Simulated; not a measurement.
# CH4Ge (singlet): trial inputs and their diagnosis at a displaced geometry (v2)

2 inputs are run for CH4Ge (singlet) as typed; the log has to tell whether the result can be used and what must change.

Method: the settings change from run to run; program: unnamed code, Gaussian basis.

17 further runs of the same task are left out: 7 that didn't finish, 10 set aside as unsound or not needed.

### 1 What is computed

The geometry is a PBE0/def2-TZVP stationary point (not a proven minimum) with its atoms shifted at random (size 0.100 Å). No spin-orbit coupling is included. The filled d shell of Ge may be among the frozen orbitals whatever the setting's name suggests; the logs give the count.

6 atoms, charge 0, spin multiplicity 1.

Atoms are counted from 1 here; the program's logs count them from 0.

Bond lengths: Ge1–C2 1.765 Å, Ge1–H3 1.510 Å, Ge1–H4 1.605 Å, C2–H5 1.050 Å, C2–H6 1.210 Å. Angles: C2–Ge1–H3 122.4°, C2–Ge1–H4 121.9°, H3–Ge1–H4 115.0°, Ge1–C2–H5 128.5°, Ge1–C2–H6 120.5°, H5–C2–H6 108.1°.

### 2 Input 1

in.yaml

```yaml
crystal:
  periodic: [false, false, false]
  atoms:
    - {symbol: Ge, position_ang: [-0.140541, 0.010422, -1.483371]}
    - {symbol: C, position_ang: [-0.140541, 0.010422, -1.483371]}
    - {symbol: H, position_ang: [-0.063921, 1.263280, 1.100035]}
    - {symbol: H, position_ang: [0.019188, -1.362553, 1.118249]}
    - {symbol: H, position_ang: [-0.083871, 0.826879, -2.140833]}
    - {symbol: H, position_ang: [0.049659, -0.999424, -2.121867]}
basis:
  gaussian: {orbitals: def2-SVP}
magnetization: {spin_polarized: false}
correlation: {method: bccd, electrons: valence}
scf: {lower_state_search: light}
output: {forces: true}
```

The run is started by

```bash
$ dft run in.yaml --threads 1 --pin off --events-out ev --progress --plain --max-ram 2393MiB
```

What it wrote:

```text
Error: two nuclei lie on one point
```

Run time: 0.03 s. Hardware: 1 thread of Arm Neoverse V1, shared host.

What is wrong: The run was refused. One atom lies on top of another. The shortest distance is 0.00 Å, against 1.05 Å in the geometry of step 1. Fix: restore its position.

### 3 Input 2

in.yaml

```yaml
crystal:
  periodic: [false, false, false]
  atoms:
    - {symbol: Ge, position_ang: [0.024333, 0.002048, 0.273637]}
    - {symbol: C, position_ang: [-0.140541, 0.010422, -1.483371]}
    - {symbol: H, position_ang: [-0.063921, 1.263280, 1.100035]}
    - {symbol: H, position_ang: [0.019188, -1.362553, 1.118249]}
    - {symbol: H, position_ang: [-0.083871, 0.826879, -2.140833]}
    - {symbol: H, position_ang: [0.049659, -0.999424, -2.121867]}
basis:
  gaussian: {orbitals: cc-pVDZ}
correlation: {method: fic_mrcisd_q, electrons: outside_noble_gas, active_space: {window: {electrons: 2, orbitals: 2}, states: [{multiplicity: 2, weights: [1, 1, 1, 1, 1, 1, 1, 1, 1, 1, 1, 1, 1, 1, 1, 1, 1, 1, 1, 1, 1, 1, 1, 1, 1, 1, 1, 1, 1, 1]}]}}
accuracy: high
```

Same command.

What it wrote:

```text
Functional definition: HF
  name "HF"
  cite "Fock, Z. Phys. 61, 126 (1930) doi:10.1007/BF01340294"
  parent pbe
  exchange = exact_x
  correlation = 0
1358 factors; integrals over basis functions are off by at most 4.4e-9 eV
mean field evaluation 1: about -57561.8664 eV, gradient 2.6e1 eV
mean field evaluation 2: about -57561.8996 eV, gradient 2.6e1 eV
mean field evaluation 4: about -57564.0510 eV, gradient 2.4e0 eV
mean field evaluation 8: about -57564.0920 eV, gradient 2.3e-1 eV
mean field -57564.09256639 eV, -2115.4413834715 hartree, gradient 3.0e-8 eV, S^2 0.000000; 0 other end points of the search recorded, 0 dependent functions left out; unrestricted orbitals would lower it
reference -57564.09256639 eV, -2115.4413834715 hartree; 21, 21 occupied and 40, 40 virtual orbitals, 1358 factors
Error: 2 electrons in 2 orbitals have no state of multiplicity 2
```

It took 1.7 s on 1 thread of Arm Neoverse V1, shared host.

Diagnosis: The run stopped with an error. The list of states asked for (weights, spin or count) can't be met. Cure: mend what the message names.

### 4 How the runs ended

```tsv
input	level	ended	cause	time
1	BCCD on RHF/def2-SVP	refused	one atom lies on top of another	0.03 s
2	MRCISD+Q(2,2)/cc-pVDZ	stopped by an error	the list of states asked for (weights, spin or count) can't be met	1.7 s
```

1 refused, 1 stopped by an error.
